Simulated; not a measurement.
# GaNH₃ (doublet): PBE, r2SCAN, PBE0, B3LYP, wB97M-V, B2PLYP, RPA-PBE over vertical spin and charge gaps, cc-pVTZ

Aim: run GaNH₃ (doublet) with these functionals over vertical spin and charge gaps, and hold them against the top wave-function level at the same points.

Method: cc-pVTZ, all electrons in the functionals, frozen cores in the correlation of double hybrids and RPA; program: unnamed code, Gaussian basis.

The runs, in order: PBE, r2SCAN, PBE0, B3LYP, wB97M-V, B2PLYP, RPA-PBE, at charge 0, doublet; charge 0, quartet; charge 1, singlet; charge 1, triplet.

8 further runs of the same task are left out: 4 for a known fault of the program, 4 set aside as unsound or not needed.

### Step 1. The geometry

The geometry is a PBE0/def2-TZVP stationary point (not a proven minimum). No spin-orbit coupling is included. The filled d shell of Ga may be among the frozen orbitals whatever the setting's name suggests; the logs give the count.

5 atoms, charge 0, spin multiplicity 2.

Atoms are counted from 1 here; the program's logs count them from 0.

Bond lengths: N1–Ga2 1.826 Å, N1–H3 1.008 Å, N1–H4 1.006 Å, Ga2–H5 1.594 Å. Angles: Ga2–N1–H3 123.9°, Ga2–N1–H4 124.2°, H3–N1–H4 111.9°, N1–Ga2–H5 116.9°.

No dispersion term is added; wB97M-V holds VV10 nonlocal correlation. B3LYP takes the VWN-RPA correlation.

The geometry shown and the zero of energy belong to the point charge 0, doublet. The yardstick, UCCSDT(Q), and other wave-function levels (R restricted, U unrestricted, valence and pair active spaces) come from earlier runs.

### Step 2. PBE, charge 0, doublet

Contents of in.yaml:

```yaml
crystal:
  periodic: [false, false, false]
  atoms:
    - {symbol: N, position_ang: [0.000000, -0.077978, 1.481722]}
    - {symbol: Ga, position_ang: [0.000000, 0.038326, -0.340129]}
    - {symbol: H, position_ang: [0.000000, -0.949104, 1.989085]}
    - {symbol: H, position_ang: [0.000000, 0.715757, 2.099370]}
    - {symbol: H, position_ang: [0.000000, -1.334192, -1.151029]}
basis:
  gaussian: {orbitals: cc-pVTZ}
magnetization: {spin_polarized: true, initial_magnetization: 1}
hamiltonian: {xc: {name: PBE}}
output: {orbitals: {seedname: orbitals}}
```

Run with:

```sh
dft run in.yaml --threads 2 --pin off --events-out ev --progress --plain --max-ram 24576MiB --backend cuda --devices 0, --max-vram 18GiB
```

The log of the run (excerpt; [...] marks lines left out):

```text
Functional definition: PBE
  name "PBE"
  cite "Perdew, Burke & Ernzerhof, Phys. Rev. Lett. 77, 3865 (1996) doi:10.1103/PhysRevLett.77.3865"
  parent pbe
[...]
718 factors; their error is unknown
[...]
mean field -53907.82272035 eV, -1981.0759449382 hartree, gradient 4.4e-5 eV, S^2 0.752852; 0 other end points of the search recorded, 0 dependent functions left out
reference -53907.82275729 eV, -1981.0759462956 hartree; 21, 20 occupied and 94, 95 virtual orbitals, 718 factors
Total energy: -53907.82275729 eV, -1981.0759462956 hartree
```

Wall time 6 s (1 × H100 (card shared with other runs) with 2 threads of AMD EPYC 7R13, shared host); peak host memory 0.76 GiB.

From the report: ⟨S²⟩ of the determinant 0.753 (pure doublet: 0.75).

### Step 3. PBE, charge 0, quartet

in.yaml, as its differences from that of step 2:

```diff
@@ -10,3 +10,3 @@
   gaussian: {orbitals: cc-pVTZ}
-magnetization: {spin_polarized: true, initial_magnetization: 1}
+magnetization: {spin_polarized: true, initial_magnetization: 3}
 hamiltonian: {xc: {name: PBE}}
```

The command is unchanged.

The log of the run (excerpt; [...] marks lines left out):

```text
Functional definition: PBE
  name "PBE"
  cite "Perdew, Burke & Ernzerhof, Phys. Rev. Lett. 77, 3865 (1996) doi:10.1103/PhysRevLett.77.3865"
  parent pbe
[...]
718 factors; their error is unknown
[...]
mean field -53903.04920543 eV, -1980.9005215003 hartree, gradient 8.9e-6 eV, S^2 3.753973; 16 other end points of the search recorded, 0 dependent functions left out
reference -53903.04924560 eV, -1980.9005229766 hartree; 22, 19 occupied and 93, 96 virtual orbitals, 718 factors
Total energy: -53903.04924560 eV, -1980.9005229766 hartree
```

Wall time 23 s (1 × H100 (card shared with other runs) with 2 threads of AMD EPYC 7R13, shared host); peak host memory 0.77 GiB.

From the report: ⟨S²⟩ of the determinant 3.754 (pure quartet: 3.75).

From charge 0, doublet: +110.1 kcal/mol.

### Step 4. PBE, charge 1, singlet

in.yaml, as its differences from that of step 3:

```diff
@@ -10,3 +10,3 @@
   gaussian: {orbitals: cc-pVTZ}
-magnetization: {spin_polarized: true, initial_magnetization: 3}
+total_charge: 1
 hamiltonian: {xc: {name: PBE}}
```

Run with:

```sh
dft run in.yaml --threads 1 --pin off --events-out ev --progress --plain --max-ram 4096MiB --backend cpu
```

The log of the run (excerpt; [...] marks lines left out):

```text
Functional definition: PBE
  name "PBE"
  cite "Perdew, Burke & Ernzerhof, Phys. Rev. Lett. 77, 3865 (1996) doi:10.1103/PhysRevLett.77.3865"
  parent pbe
[...]
718 factors; their error is unknown
[...]
mean field -53899.94296006 eV, -1980.7863690885 hartree, gradient 2.8e-5 eV, S^2 0.000000; 3 other end points of the search recorded, 0 dependent functions left out
reference -53899.94299945 eV, -1980.7863705361 hartree; 20, 20 occupied and 95, 95 virtual orbitals, 718 factors
Total energy: -53899.94299945 eV, -1980.7863705361 hartree
```

Run time: 3 s. Hardware: 1 thread of AMD EPYC 7R13, shared host.

From charge 0, doublet: +181.7 kcal/mol.

### Step 5. PBE, charge 1, triplet

in.yaml, as its differences from that of step 4:

```diff
@@ -11,2 +11,3 @@
 total_charge: 1
+magnetization: {spin_polarized: true, initial_magnetization: 2}
 hamiltonian: {xc: {name: PBE}}
```

Run with:

```sh
dft run in.yaml --threads 2 --pin off --events-out ev --progress --plain --max-ram 24576MiB --backend cuda --devices 0, --max-vram 18GiB
```

The log of the run (excerpt; [...] marks lines left out):

```text
Functional definition: PBE
  name "PBE"
  cite "Perdew, Burke & Ernzerhof, Phys. Rev. Lett. 77, 3865 (1996) doi:10.1103/PhysRevLett.77.3865"
  parent pbe
[...]
718 factors; their error is unknown
[...]
mean field -53898.04123825 eV, -1980.7164821011 hartree, gradient 1.1e-5 eV, S^2 2.004624; 4 other end points of the search recorded, 0 dependent functions left out
reference -53898.04127822 eV, -1980.7164835702 hartree; 21, 19 occupied and 94, 96 virtual orbitals, 718 factors
Total energy: -53898.04127822 eV, -1980.7164835702 hartree
```

Run time: 8.5 s. Hardware: 1 × H100 (card shared with other runs) with 2 threads of AMD EPYC 7R13, shared host; peak host memory 0.78 GiB.

From the report: ⟨S²⟩ of the determinant 2.005 (pure triplet: 2.00).

From charge 0, doublet: +225.6 kcal/mol.

### Step 6. r2SCAN, charge 0, doublet

in.yaml, as its differences from that of step 5:

```diff
@@ -10,5 +10,3 @@
   gaussian: {orbitals: cc-pVTZ}
-total_charge: 1
-magnetization: {spin_polarized: true, initial_magnetization: 2}
-hamiltonian: {xc: {name: PBE}}
-output: {orbitals: {seedname: orbitals}}
+magnetization: {spin_polarized: true, initial_magnetization: 1}
+hamiltonian: {xc: {name: r2SCAN}}
```

The command is unchanged.

The log of the run (excerpt; [...] marks lines left out):

```text
Functional definition: r2SCAN
  name "r2SCAN"
  cite "Furness, Kaplan, Ning, Perdew & Sun, J. Phys. Chem. Lett. 11, 8208 (2020) doi:10.1021/acs.jpclett.0c02405"
  cite "Furness, Kaplan, Ning, Perdew & Sun, J. Phys. Chem. Lett. 11, 9248 (2020) doi:10.1021/acs.jpclett.0c03077"
  parent r2scan
[...]
718 factors; their error is unknown
[...]
mean field -53916.57684727 eV, -1981.3976531690 hartree, gradient 5.1e-5 eV, S^2 0.755669; 0 other end points of the search recorded, 0 dependent functions left out
reference -53916.57686293 eV, -1981.3976537444 hartree; 21, 20 occupied and 94, 95 virtual orbitals, 718 factors
Total energy: -53916.57686293 eV, -1981.3976537444 hartree
```

Run time: 5.5 s. Hardware: 1 × H100 (card shared with other runs) with 2 threads of AMD EPYC 7R13, shared host; peak host memory 0.79 GiB.

From the report: ⟨S²⟩ of the determinant 0.756 (pure doublet: 0.75).

### Step 7. r2SCAN, charge 0, quartet

in.yaml, as its differences from that of step 6:

```diff
@@ -10,3 +10,3 @@
   gaussian: {orbitals: cc-pVTZ}
-magnetization: {spin_polarized: true, initial_magnetization: 1}
+magnetization: {spin_polarized: true, initial_magnetization: 3}
 hamiltonian: {xc: {name: r2SCAN}}
```

The command is unchanged.

The log of the run (excerpt; [...] marks lines left out):

```text
Functional definition: r2SCAN
  name "r2SCAN"
  cite "Furness, Kaplan, Ning, Perdew & Sun, J. Phys. Chem. Lett. 11, 8208 (2020) doi:10.1021/acs.jpclett.0c02405"
  cite "Furness, Kaplan, Ning, Perdew & Sun, J. Phys. Chem. Lett. 11, 9248 (2020) doi:10.1021/acs.jpclett.0c03077"
  parent r2scan
[...]
718 factors; their error is unknown
[...]
mean field -53912.09875974 eV, -1981.2330864874 hartree, gradient 6.7e-6 eV, S^2 3.758139; 10 other end points of the search recorded, 0 dependent functions left out
reference -53912.09877493 eV, -1981.2330870458 hartree; 22, 19 occupied and 93, 96 virtual orbitals, 718 factors
Total energy: -53912.09877493 eV, -1981.2330870458 hartree
```

Wall time 9.5 s (1 × H100 (card shared with other runs) with 2 threads of AMD EPYC 7R13, shared host); peak host memory 0.8 GiB.

From the report: ⟨S²⟩ of the determinant 3.758 (pure quartet: 3.75).

From charge 0, doublet: +103.3 kcal/mol.

### Step 8. r2SCAN, charge 1, singlet

in.yaml, as its differences from that of step 7:

```diff
@@ -10,3 +10,4 @@
   gaussian: {orbitals: cc-pVTZ}
-magnetization: {spin_polarized: true, initial_magnetization: 3}
+total_charge: 1
 hamiltonian: {xc: {name: r2SCAN}}
+output: {forces: true}
```

Run with:

```sh
dft run in.yaml --threads 1 --pin off --events-out ev --progress --plain --max-ram 4096MiB --backend cpu
```

The log of the run (excerpt; [...] marks lines left out):

```text
Functional definition: r2SCAN
  name "r2SCAN"
  cite "Furness, Kaplan, Ning, Perdew & Sun, J. Phys. Chem. Lett. 11, 8208 (2020) doi:10.1021/acs.jpclett.0c02405"
  cite "Furness, Kaplan, Ning, Perdew & Sun, J. Phys. Chem. Lett. 11, 9248 (2020) doi:10.1021/acs.jpclett.0c03077"
  parent r2scan
[...]
718 factors; their error is unknown
[...]
Atom 1 at     0.000000     0.038326    -0.340129 Å, force    -0.000000    -2.597968     2.267566 eV/Å
Atom 2 at     0.000000    -0.949104     1.989085 Å, force    -0.000000    -0.448504    -0.290588 eV/Å
Atom 3 at     0.000000     0.715757     2.099370 Å, force    -0.000000     0.106359     0.201195 eV/Å
Atom 4 at     0.000000    -1.334192    -1.151029 Å, force     0.000000     1.150278    -0.689606 eV/Å
Dipole moment:    -0.000000     0.202266    -0.129978 e Å
```

It took 3 s on 1 thread of AMD EPYC 7R13, shared host.

From charge 0, doublet: +186.6 kcal/mol.

### Step 9. r2SCAN, charge 1, triplet

in.yaml, as its differences from that of step 8:

```diff
@@ -11,2 +11,3 @@
 total_charge: 1
+magnetization: {spin_polarized: true, initial_magnetization: 2}
 hamiltonian: {xc: {name: r2SCAN}}
```

Run with:

```sh
dft run in.yaml --threads 2 --pin off --events-out ev --progress --plain --max-ram 24576MiB --backend cuda --devices 0, --max-vram 18GiB
```

The log of the run:

```text
Functional definition: r2SCAN
  name "r2SCAN"
  cite "Furness, Kaplan, Ning, Perdew & Sun, J. Phys. Chem. Lett. 11, 8208 (2020) doi:10.1021/acs.jpclett.0c02405"
  cite "Furness, Kaplan, Ning, Perdew & Sun, J. Phys. Chem. Lett. 11, 9248 (2020) doi:10.1021/acs.jpclett.0c03077"
  parent r2scan
  parameter k0 = 0.174
  parameter k1 = 0.065
  parameter a1 = 4.9479
  exchange = r2scan_x(k0 = k0, k1 = k1, a1 = a1)
  correlation = r2scan_c
718 factors; their error is unknown
mean field evaluation 1: about -53880.2849 eV, gradient 7.9e1 eV
mean field evaluation 2: about -53730.4371 eV, gradient 1.3e2 eV
mean field evaluation 4: about -53902.0708 eV, gradient 2.7e1 eV
mean field evaluation 8: about -53906.9962 eV, gradient 4.3e-1 eV
mean field evaluation 16: about -53906.9834 eV, gradient 2.0e-3 eV
mean field evaluation 32: about -53905.0493 eV, gradient 4.2e0 eV
mean field -53906.98344914 eV, -1981.0451022902 hartree, gradient 3.9e-5 eV, S^2 2.009807; 4 other end points of the search recorded, 0 dependent functions left out
the calculation of the forces begins
reference -53906.98346435 eV, -1981.0451028489 hartree; 21, 19 occupied and 94, 96 virtual orbitals, 718 factors
Total energy: -53906.98346435 eV, -1981.0451028489 hartree
Atom 0 at     0.000000    -0.077978     1.481722 Å, force     0.000000    -0.452463     2.694356 eV/Å
Atom 1 at     0.000000     0.038326    -0.340129 Å, force    -0.000000     0.342295    -4.333615 eV/Å
Atom 2 at     0.000000    -0.949104     1.989085 Å, force     0.000000    -0.634545     0.659897 eV/Å
Atom 3 at     0.000000     0.715757     2.099370 Å, force    -0.000000     0.580234     0.628773 eV/Å
Atom 4 at     0.000000    -1.334192    -1.151029 Å, force    -0.000000     0.164479     0.350589 eV/Å
Dipole moment:     0.000000    -0.059050     0.983583 e Å
```

It took 12 s on 1 × H100 (card shared with other runs) with 2 threads of AMD EPYC 7R13, shared host; peak host memory 0.8 GiB.

From the report: ⟨S²⟩ of the determinant 2.010 (pure triplet: 2.00).

From charge 0, doublet: +221.2 kcal/mol.

### Step 10. PBE0, charge 0, doublet

in.yaml, as its differences from that of step 9:

```diff
@@ -10,5 +10,4 @@
   gaussian: {orbitals: cc-pVTZ}
-total_charge: 1
-magnetization: {spin_polarized: true, initial_magnetization: 2}
-hamiltonian: {xc: {name: r2SCAN}}
-output: {forces: true}
+magnetization: {spin_polarized: true, initial_magnetization: 1}
+hamiltonian: {xc: {name: PBE0}}
+output: {orbitals: {seedname: orbitals}}
```

The command is unchanged.

The log of the run (excerpt; [...] marks lines left out):

```text
Functional definition: PBE0
  name "PBE0"
  cite "Adamo & Barone, J. Chem. Phys. 110, 6158 (1999) doi:10.1063/1.478522"
  cite "Perdew, Burke & Ernzerhof, Phys. Rev. Lett. 77, 3865 (1996) doi:10.1103/PhysRevLett.77.3865"
  parent pbe
[...]
758 factors; their error is unknown
[...]
mean field -53909.01980897 eV, -1981.1199371337 hartree, gradient 1.7e-5 eV, S^2 0.753653; 0 other end points of the search recorded, 0 dependent functions left out
reference -53909.01983732 eV, -1981.1199381753 hartree; 21, 20 occupied and 94, 95 virtual orbitals, 758 factors
Total energy: -53909.01983732 eV, -1981.1199381753 hartree
```

It took 7.5 s on 1 × H100 (card shared with other runs) with 2 threads of AMD EPYC 7R13, shared host; peak host memory 0.78 GiB.

From the report: ⟨S²⟩ of the determinant 0.754 (pure doublet: 0.75).

### Step 11. PBE0, charge 0, quartet

in.yaml, as its differences from that of step 10:

```diff
@@ -10,3 +10,3 @@
   gaussian: {orbitals: cc-pVTZ}
-magnetization: {spin_polarized: true, initial_magnetization: 1}
+magnetization: {spin_polarized: true, initial_magnetization: 3}
 hamiltonian: {xc: {name: PBE0}}
```

Same command.

The log of the run (excerpt; [...] marks lines left out):

```text
Functional definition: PBE0
  name "PBE0"
  cite "Adamo & Barone, J. Chem. Phys. 110, 6158 (1999) doi:10.1063/1.478522"
  cite "Perdew, Burke & Ernzerhof, Phys. Rev. Lett. 77, 3865 (1996) doi:10.1103/PhysRevLett.77.3865"
  parent pbe
[...]
758 factors; their error is unknown
[...]
mean field -53904.44695513 eV, -1980.9518878547 hartree, gradient 2.8e-5 eV, S^2 3.755493; 2 other end points of the search recorded, 0 dependent functions left out
reference -53904.44698552 eV, -1980.9518889715 hartree; 22, 19 occupied and 93, 96 virtual orbitals, 758 factors
Total energy: -53904.44698552 eV, -1980.9518889715 hartree
```

Run time: 7.5 s. Hardware: 1 × H100 (card shared with other runs) with 2 threads of AMD EPYC 7R13, shared host; peak host memory 0.78 GiB.

From the report: ⟨S²⟩ of the determinant 3.755 (pure quartet: 3.75).

From charge 0, doublet: +105.5 kcal/mol.

### Step 12. PBE0, charge 1, singlet

in.yaml, as its differences from that of step 11:

```diff
@@ -10,4 +10,4 @@
   gaussian: {orbitals: cc-pVTZ}
-magnetization: {spin_polarized: true, initial_magnetization: 3}
+total_charge: 1
 hamiltonian: {xc: {name: PBE0}}
-output: {orbitals: {seedname: orbitals}}
+output: {forces: true, orbitals: {seedname: orbitals}}
```

Run with:

```sh
dft run in.yaml --threads 1 --pin off --events-out ev --progress --plain --max-ram 4096MiB --backend cpu
```

The log of the run (excerpt; [...] marks lines left out):

```text
Functional definition: PBE0
  name "PBE0"
  cite "Adamo & Barone, J. Chem. Phys. 110, 6158 (1999) doi:10.1063/1.478522"
  cite "Perdew, Burke & Ernzerhof, Phys. Rev. Lett. 77, 3865 (1996) doi:10.1103/PhysRevLett.77.3865"
  parent pbe
[...]
758 factors; their error is unknown
[...]
mean field -53901.04495598 eV, -1980.8268666917 hartree, gradient 3.2e-5 eV, S^2 0.000000; 0 other end points of the search recorded, 0 dependent functions left out
[...]
Atom 1 at     0.000000     0.038326    -0.340129 Å, force    -0.000000    -2.547306     2.332537 eV/Å
Atom 2 at     0.000000    -0.949104     1.989085 Å, force    -0.000000    -0.400310    -0.312770 eV/Å
Atom 3 at     0.000000     0.715757     2.099370 Å, force     0.000000     0.076722     0.165515 eV/Å
Atom 4 at     0.000000    -1.334192    -1.151029 Å, force     0.000000     1.099283    -0.729046 eV/Å
Dipole moment:    -0.000000     0.220589    -0.164893 e Å
```

Run time: 2.1 s. Hardware: 1 thread of AMD EPYC 7R13, shared host.

From charge 0, doublet: +183.9 kcal/mol.

### Step 13. PBE0, charge 1, triplet

in.yaml, as its differences from that of step 12:

```diff
@@ -11,2 +11,3 @@
 total_charge: 1
+magnetization: {spin_polarized: true, initial_magnetization: 2}
 hamiltonian: {xc: {name: PBE0}}
```

Run with:

```sh
dft run in.yaml --threads 2 --pin off --events-out ev --progress --plain --max-ram 24576MiB --backend cuda --devices 0, --max-vram 18GiB
```

The log of the run (excerpt; [...] marks lines left out):

```text
Functional definition: PBE0
  name "PBE0"
  cite "Adamo & Barone, J. Chem. Phys. 110, 6158 (1999) doi:10.1063/1.478522"
  cite "Perdew, Burke & Ernzerhof, Phys. Rev. Lett. 77, 3865 (1996) doi:10.1103/PhysRevLett.77.3865"
  parent pbe
[...]
758 factors; their error is unknown
[...]
mean field -53899.41980424 eV, -1980.7671434667 hartree, gradient 2.3e-5 eV, S^2 2.006720; 3 other end points of the search recorded, 0 dependent functions left out
[...]
Atom 1 at     0.000000     0.038326    -0.340129 Å, force    -0.000000     0.392773    -4.369577 eV/Å
Atom 2 at     0.000000    -0.949104     1.989085 Å, force    -0.000000    -0.615152     0.639615 eV/Å
Atom 3 at     0.000000     0.715757     2.099370 Å, force     0.000000     0.569607     0.604127 eV/Å
Atom 4 at     0.000000    -1.334192    -1.151029 Å, force     0.000000     0.114429     0.311455 eV/Å
Dipole moment:     0.000000    -0.061452     0.976647 e Å
```

Run time: 11 s. Hardware: 1 × H100 (card shared with other runs) with 2 threads of AMD EPYC 7R13, shared host; peak host memory 0.79 GiB.

From the report: ⟨S²⟩ of the determinant 2.007 (pure triplet: 2.00).

From charge 0, doublet: +221.4 kcal/mol.

The fields below are evaluated on a grid from the run's orbitals.

Frontier orbitals at PBE0/cc-pVTZ (alpha spin), with the share of their density that lies nearest to each atom:

```
orbital  energy (eV)                    lies on
   HOMO       -11.62          Ga2 69 %; H5 21 %
   LUMO        -6.99  Ga2 75 %; H5 14 %; N1 8 %
```

ELF in a plane through or near 5 of the atoms.

Ten even steps from ' ' (0.00) to '@' (1.00):
```
                                                        
                                                        
                                                        
                                                        
              ....            ::--::..                  
          --##%%%%##==      ::%%@@%%**--                
        --##@@@@@@@@##      ==@@@@@@%%==                
      ..%%@@@@@@@@@@%%::  ::**@@@@@@##--                
      --@@@@@@@@@@@@##::..++##%%%%%%++::                
      --@@@@@@@@@@##--....**%%++==##**==::..            
      ..%%@@@@@@**::--==::==%%::==@@@@@@##--            
        ++##%%%%--::****++..######@@@@@@%%==            
        ..::++++::::**##++..--++**@@@@@@%%--            
            --==--::::::..::::....==****--              
            ::++++==------++==      ....                
            ::++%%%%%%%%%%%%**..                        
            ..==%%@@@@@@@@%%##..                        
              ..++##%%@@%%##++..                        
                ..--==**++--..                          
                                                        
```
The map spans 9.6 Å across and 7.1 Å up, centred on the molecule. Atoms in the plane (x, y in Å): N1 (0.7, 0.0), Ga2 (-1.0, -0.7), H3 (0.9, 1.0), H4 (1.6, -0.6), H5 (-2.2, 0.3).

On the surface of density 0.002 e/bohr³ the electrostatic potential runs from 4.24 to 8.15 V.

The spin density lies nearest to N1 44 %; Ga2 37 %; H5 10 %.

### Step 14. B3LYP, charge 0, doublet

in.yaml, as its differences from that of step 13:

```diff
@@ -10,5 +10,3 @@
   gaussian: {orbitals: cc-pVTZ}
-total_charge: 1
-magnetization: {spin_polarized: true, initial_magnetization: 2}
-hamiltonian: {xc: {name: PBE0}}
-output: {forces: true, orbitals: {seedname: orbitals}}
+magnetization: {spin_polarized: true, initial_magnetization: 1}
+hamiltonian: {xc: {name: B3LYP}}
```

Same command.

The log of the run (excerpt; [...] marks lines left out):

```text
Functional definition: B3LYP
  name "B3LYP"
  cite "Stephens, Devlin, Chabalowski & Frisch, J. Phys. Chem. 98, 11623 (1994) doi:10.1021/j100096a001"
  cite "Becke, Phys. Rev. A 38, 3098 (1988) doi:10.1103/PhysRevA.38.3098"
  cite "Lee, Yang & Parr, Phys. Rev. B 37, 785 (1988) doi:10.1103/PhysRevB.37.785"
  cite "Vosko, Wilk & Nusair, Can. J. Phys. 58, 1200 (1980) doi:10.1139/p80-159"
[...]
747 factors; their error is unknown
[...]
mean field -53919.21528957 eV, -1981.4946141348 hartree, gradient 3.8e-5 eV, S^2 0.752940; 0 other end points of the search recorded, 0 dependent functions left out
reference -53919.21549780 eV, -1981.4946217873 hartree; 21, 20 occupied and 94, 95 virtual orbitals, 747 factors
Total energy: -53919.21549780 eV, -1981.4946217873 hartree
```

Wall time 3.9 s (1 × H100 (card shared with other runs) with 2 threads of AMD EPYC 7R13, shared host); peak host memory 0.78 GiB.

From the report: ⟨S²⟩ of the determinant 0.753 (pure doublet: 0.75).

(Continued in part 2 of 3.)
